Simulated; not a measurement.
# The scandium atom (doublet): density functionals in def2-QZVPP, part 2 of 2

Gaussian basis; def2-QZVPP, all electrons in the functionals, frozen cores in the correlation of double hybrids and RPA.

## Step 11: r2SCAN0 (unrestricted)

Input file in.yaml:

```yaml
crystal:
  periodic: [false, false, false]
  atoms:
    - {symbol: Sc, position_ang: [0.000000, 0.000000, 0.000000]}
basis:
  gaussian: {orbitals: "def2-QZVPP.json"}
magnetization: {spin_polarized: true, initial_magnetization: 1}
hamiltonian: {xc: {name: r2SCAN0}}
```

Run with:

```
dft run in.yaml --threads 1 --pin off --events-out ev --progress --plain --max-ram 2611MiB
```

The log of the run, cut to the lines that bear on the results:

```text
Functional definition: r2SCAN0
  name "r2SCAN0"
  cite "Bursch, Neugebauer, Ehlert & Grimme, J. Chem. Phys. 156, 134105 (2022) doi:10.1063/5.0086040"
  cite "Furness, Kaplan, Ning, Perdew & Sun, J. Phys. Chem. Lett. 11, 8208 (2020) doi:10.1021/acs.jpclett.0c02405"
  cite "Furness, Kaplan, Ning, Perdew & Sun, J. Phys. Chem. Lett. 11, 9248 (2020) doi:10.1021/acs.jpclett.0c03077"
  parent r2scan
[...]
529 factors; their error is unknown
[...]
mean field -20696.32274590 eV, -760.5758324404 hartree, gradient 6.0e-6 eV, S^2 1.027197; 13 other end points of the search recorded, 0 dependent functions left out
reference -20696.32276957 eV, -760.5758333104 hartree; 11, 10 occupied and 82, 83 virtual orbitals, 529 factors
Total energy: -20696.32276957 eV, -760.5758333104 hartree
```

It took 48 s on 1 thread of Intel Xeon, shared host; peak memory 0.25 GiB.

From the report: ⟨S²⟩ of the determinant 1.027 (pure doublet: 0.75).

## Step 12: BHLYP (unrestricted)

Changes to in.yaml since step 11:

```diff
@@ -7,2 +7,2 @@
 magnetization: {spin_polarized: true, initial_magnetization: 1}
-hamiltonian: {xc: {name: r2SCAN0}}
+hamiltonian: {xc: {name: BHLYP}}
```

Launched as before.

The log of the run:

```text
Functional definition: BHLYP
  name "BHLYP"
  cite "Becke, J. Chem. Phys. 98, 1372 (1993) doi:10.1063/1.464304"
  cite "Becke, Phys. Rev. A 38, 3098 (1988) doi:10.1103/PhysRevA.38.3098"
  cite "Lee, Yang & Parr, Phys. Rev. B 37, 785 (1988) doi:10.1103/PhysRevB.37.785"
  parameter a = 0.5
  exchange = (1 - a)*b88_x + a*exact_x
  correlation = lyp_c
563 factors; their error is unknown
mean field evaluation 1: about -20697.2855 eV, gradient 7.3e0 eV
mean field evaluation 2: about -20697.5563 eV, gradient 2.2e0 eV
mean field evaluation 4: about -20697.5994 eV, gradient 1.3e-1 eV
mean field evaluation 8: about -20697.7537 eV, gradient 2.1e-2 eV
mean field evaluation 16: about -20697.7608 eV, gradient 8.1e-2 eV
mean field evaluation 32: about -20697.7614 eV, gradient 3.4e-1 eV
mean field -20697.76178778 eV, -760.6287162542 hartree, gradient 4.9e-6 eV, S^2 0.758005; 5 other end points of the search recorded, 0 dependent functions left out
reference -20697.76188467 eV, -760.6287198148 hartree; 11, 10 occupied and 82, 83 virtual orbitals, 563 factors
Total energy: -20697.76188467 eV, -760.6287198148 hartree
```

Run time: 13 s. Hardware: 1 thread of Intel Xeon, shared host.

From the report: ⟨S²⟩ of the determinant 0.758 (pure doublet: 0.75).

## Step 13: CAM-B3LYP (unrestricted)

Changes to in.yaml since step 12:

```diff
@@ -7,2 +7,2 @@
 magnetization: {spin_polarized: true, initial_magnetization: 1}
-hamiltonian: {xc: {name: BHLYP}}
+hamiltonian: {xc: {name: CAM-B3LYP}}
```

Same command.

The log of the run, cut to the lines that bear on the results:

```text
Functional definition: CAM-B3LYP
  name "CAM-B3LYP"
  cite "Yanai, Tew & Handy, Chem. Phys. Lett. 393, 51 (2004) doi:10.1016/j.cplett.2004.06.011"
  cite "Iikura, Tsuneda, Yanai & Hirao, J. Chem. Phys. 115, 3540 (2001) doi:10.1063/1.1383587"
  cite "Becke, Phys. Rev. A 38, 3098 (1988) doi:10.1103/PhysRevA.38.3098"
  cite "Lee, Yang & Parr, Phys. Rev. B 37, 785 (1988) doi:10.1103/PhysRevB.37.785"
  cite "Vosko, Wilk & Nusair, Can. J. Phys. 58, 1200 (1980) doi:10.1139/p80-159"
[...]
  # Exact exchange under (alpha + beta erf(omega r))/r, Becke's under what is left of 1/r.
[...]
512 factors; their error is unknown
149 factors; integrals over basis functions are off by at most 2.3e-4 eV
[...]
mean field -20698.52346449 eV, -760.6567073567 hartree, gradient 9.3e-6 eV, S^2 0.769978; 5 other end points of the search recorded, 0 dependent functions left out
reference -20698.52353475 eV, -760.6567099388 hartree; 11, 10 occupied and 82, 83 virtual orbitals, 512 factors
Total energy: -20698.52353475 eV, -760.6567099388 hartree
```

Wall time 14 s (1 thread of Intel Xeon, shared host).

From the report: ⟨S²⟩ of the determinant 0.770 (pure doublet: 0.75).

## Step 14: wB97X-V (unrestricted)

Changes to in.yaml since step 13:

```diff
@@ -7,2 +7,2 @@
 magnetization: {spin_polarized: true, initial_magnetization: 1}
-hamiltonian: {xc: {name: CAM-B3LYP}}
+hamiltonian: {xc: {name: wB97X-V}}
```

Same command.

The log of the run, cut to the lines that bear on the results:

```text
Functional definition: wB97X-V
  name "wB97X-V"
  cite "Mardirossian & Head-Gordon, Phys. Chem. Chem. Phys. 16, 9904 (2014) doi:10.1039/C3CP54374A"
  cite "Becke, J. Chem. Phys. 107, 8554 (1997) doi:10.1063/1.475007"
  cite "Vydrov & Van Voorhis, J. Chem. Phys. 133, 244103 (2010) doi:10.1063/1.3521275"
[...]
      + integral(e_c_pw_opposite_spin*poly(b97_u_opposite, cos0, cos1)) + vv10(b, c)
486 factors; their error is unknown
124 factors; integrals over basis functions are off by at most 1.9e-4 eV
[...]
mean field -20694.60229801 eV, -760.5126071465 hartree, gradient 1.4e-6 eV, S^2 0.757287; 5 other end points of the search recorded, 0 dependent functions left out
reference -20694.60229666 eV, -760.5126070971 hartree; 11, 10 occupied and 82, 83 virtual orbitals, 486 factors
Total energy: -20694.60229666 eV, -760.5126070971 hartree
```

Wall time 35 s (1 thread of Intel Xeon, shared host); peak memory 0.3 GiB.

From the report: ⟨S²⟩ of the determinant 0.757 (pure doublet: 0.75).

## Step 15: wB97M-V (unrestricted)

Changes to in.yaml since step 14:

```diff
@@ -7,2 +7,3 @@
 magnetization: {spin_polarized: true, initial_magnetization: 1}
-hamiltonian: {xc: {name: wB97X-V}}
+hamiltonian: {xc: {name: wB97M-V}}
+output: {orbitals: {seedname: orbitals}}
```

Same command.

The log of the run, cut to the lines that bear on the results:

```text
Functional definition: wB97M-V
  name "wB97M-V"
  cite "Mardirossian & Head-Gordon, J. Chem. Phys. 144, 214110 (2016) doi:10.1063/1.4952647"
  cite "Becke, J. Chem. Phys. 107, 8554 (1997) doi:10.1063/1.475007"
  cite "Vydrov & Van Voorhis, J. Chem. Phys. 133, 244103 (2010) doi:10.1063/1.3521275"
  # Of w^i u^j: cxij and so on, Table III.
[...]
  gx(w, u) = 1 - cx + cx01*u + cx10*w
  gss(w, u) = css00 + css04*u^4 + css10*w + css20*w^2 + css43*w^4*u^3
  gos(w, u) = cos00 + cos10*w + (cos20 + cos21*u)*w^2 + (cos60 + cos61*u)*w^6
[...]
      + integral(e_c_pw_mod_opposite_spin*gos(b97_w_opposite, b97_u_opposite)) + vv10(b, c)
483 factors; their error is unknown
124 factors; integrals over basis functions are off by at most 1.9e-4 eV
[...]
mean field -20696.58068759 eV, -760.5853116228 hartree, gradient 6.1e-6 eV, S^2 0.754016; 5 other end points of the search recorded, 0 dependent functions left out
reference -20696.58071833 eV, -760.5853127522 hartree; 11, 10 occupied and 82, 83 virtual orbitals, 483 factors
Total energy: -20696.58071833 eV, -760.5853127522 hartree
```

It took 35 s on 1 thread of Intel Xeon, shared host; peak memory 0.33 GiB.

From the report: ⟨S²⟩ of the determinant 0.754 (pure doublet: 0.75).

## Step 16: HSE06 (unrestricted)

Changes to in.yaml since step 15:

```diff
@@ -7,3 +7,2 @@
 magnetization: {spin_polarized: true, initial_magnetization: 1}
-hamiltonian: {xc: {name: wB97M-V}}
-output: {orbitals: {seedname: orbitals}}
+hamiltonian: {xc: {name: HSE06}}
```

The command is unchanged.

The log of the run, cut to the lines that bear on the results:

```text
Functional definition: HSE06
  name "HSE06"
  cite "Heyd, Scuseria & Ernzerhof, J. Chem. Phys. 118, 8207 (2003) doi:10.1063/1.1564060"
  cite "Krukau, Vydrov, Izmaylov & Scuseria, J. Chem. Phys. 125, 224106 (2006) doi:10.1063/1.2404663"
  cite "Heyd & Scuseria, J. Chem. Phys. 120, 7274 (2004) doi:10.1063/1.1668634"
  cite "Ernzerhof & Perdew, J. Chem. Phys. 109, 3313 (1998) doi:10.1063/1.476928"
  cite "Perdew, Burke & Ernzerhof, Phys. Rev. Lett. 77, 3865 (1996) doi:10.1103/PhysRevLett.77.3865"
  parent pbe
[...]
  # The whole range is PBE's own exchange, as in plane waves. The composition of these papers is wPBEh.
[...]
529 factors; their error is unknown
51 factors; integrals over basis functions are off by at most 3.1e-6 eV
[...]
mean field -20692.24388787 eV, -760.4259371725 hartree, gradient 6.8e-6 eV, S^2 0.868501; 6 other end points of the search recorded, 0 dependent functions left out
reference -20692.24391569 eV, -760.4259381949 hartree; 11, 10 occupied and 82, 83 virtual orbitals, 529 factors
Total energy: -20692.24391569 eV, -760.4259381949 hartree
```

Wall time 10 s (1 thread of Intel Xeon, shared host).

From the report: ⟨S²⟩ of the determinant 0.869 (pure doublet: 0.75).

## Step 17: B2PLYP (unrestricted)

Changes to in.yaml since step 16:

```diff
@@ -7,2 +7,3 @@
 magnetization: {spin_polarized: true, initial_magnetization: 1}
-hamiltonian: {xc: {name: HSE06}}
+hamiltonian: {xc: {name: B2PLYP}}
+correlation: {electrons: outside_noble_gas}
```

Launched as before.

The log of the run, cut to the lines that bear on the results:

```text
Functional definition: B2PLYP
  name "B2PLYP"
  cite "Grimme, J. Chem. Phys. 124, 034108 (2006) doi:10.1063/1.2148954"
  cite "Becke, Phys. Rev. A 38, 3098 (1988) doi:10.1103/PhysRevA.38.3098"
  cite "Lee, Yang & Parr, Phys. Rev. B 37, 785 (1988) doi:10.1103/PhysRevB.37.785"
[...]
613 factors; integrals over basis functions are off by at most 1.3e-4 eV
[...]
mean field -20691.26525087 eV, -760.3899729262 hartree, gradient 3.5e-6 eV, S^2 0.763606; 6 other end points of the search recorded, 0 dependent functions left out
9 core orbitals not correlated: weight in the atoms' cores, before any rotation towards them, 1.000 or more for the frozen orbitals, at most 0.000 for the correlated occupied ones
reference -20691.26534131 eV, -760.3899762496 hartree; 2, 1 occupied and 82, 83 virtual orbitals, 613 factors
second order -1.11823057 eV of doubles, -0.00000000 eV of singles
Total energy: -20691.56726356 eV, -760.4010716878 hartree
```

It took 17 s on 1 thread of Intel Xeon, shared host.

From the report: ⟨S²⟩ of the determinant 0.764 (pure doublet: 0.75).

## Step 18: PBE-QIDH (unrestricted)

Changes to in.yaml since step 17:

```diff
@@ -7,3 +7,3 @@
 magnetization: {spin_polarized: true, initial_magnetization: 1}
-hamiltonian: {xc: {name: B2PLYP}}
+hamiltonian: {xc: {name: PBE-QIDH}}
 correlation: {electrons: outside_noble_gas}
```

Launched as before.

The log of the run, cut to the lines that bear on the results:

```text
Functional definition: PBE-QIDH
  name "PBE-QIDH"
  cite "Brémond, Sancho-García, Pérez-Jiménez & Adamo, J. Chem. Phys. 141, 031101 (2014) doi:10.1063/1.4890314"
  cite "Perdew, Burke & Ernzerhof, Phys. Rev. Lett. 77, 3865 (1996) doi:10.1103/PhysRevLett.77.3865"
[...]
613 factors; integrals over basis functions are off by at most 1.3e-4 eV
[...]
mean field -20687.03737828 eV, -760.2346014742 hartree, gradient 1.7e-7 eV, S^2 0.765615; 6 other end points of the search recorded, 0 dependent functions left out
9 core orbitals not correlated: weight in the atoms' cores, before any rotation towards them, 1.000 or more for the frozen orbitals, at most 0.000 for the correlated occupied ones
reference -20687.03738662 eV, -760.2346017809 hartree; 2, 1 occupied and 82, 83 virtual orbitals, 613 factors
second order -0.99191885 eV of doubles, -0.00000000 eV of singles
Total energy: -20687.36802624 eV, -760.2467525626 hartree
```

It took 19 s on 1 thread of Intel Xeon, shared host.

From the report: ⟨S²⟩ of the determinant 0.766 (pure doublet: 0.75).

## Step 19: Side by side

| functional | energy (eV) | ⟨S²⟩ | time |
| --- | --- | --- | --- |
| SPW92 | -20644.4835 | 0.965 | 9.5 s |
| PBE | -20691.4186 | 1.102 | 24 s |
| BLYP | -20698.1607 | 1.019 | 17 s |
| revPBE | -20694.8418 | 1.170 | 19 s |
| r2SCAN | -20696.4869 | 1.252 | 53 s |
| B97M-V | -20692.2124 | 0.950 | 47 s |
| PBE0 | -20692.4663 | 0.870 | 9.5 s |
| B3LYP | -20698.2527 | 0.823 | 12 s |
| r2SCANh | -20696.4094 | 1.169 | 18 s |
| r2SCAN0 | -20696.3228 | 1.027 | 48 s |
| BHLYP | -20697.7619 | 0.758 | 13 s |
| CAM-B3LYP | -20698.5235 | 0.770 | 14 s |
| wB97X-V | -20694.6023 | 0.757 | 35 s |
| wB97M-V | -20696.5807 | 0.754 | 35 s |
| HSE06 | -20692.2439 | 0.869 | 10 s |
| B2PLYP | -20691.5673 | 0.764 | 17 s |
| PBE-QIDH | -20687.3680 | 0.766 | 19 s |

Orbital levels of the runs that wrote orbitals: PBE HOMO -3.54, LUMO -3.00 eV; PBE0 HOMO -4.56, LUMO -1.74 eV; wB97M-V HOMO -6.17, LUMO 0.08 eV.

## Step 20: What came out

The summary covers parts 1 to 2.

| quantity | value |
| --- | --- |
| spread of total energies | 54.0 eV |
| quickest, slowest | PBE0 9.5 s, r2SCAN 53 s |

**Reading.** Total energies of different functionals can't be ranked; only differences within one functional count. These atomic energies are the zero for atomisation energies at the same level.
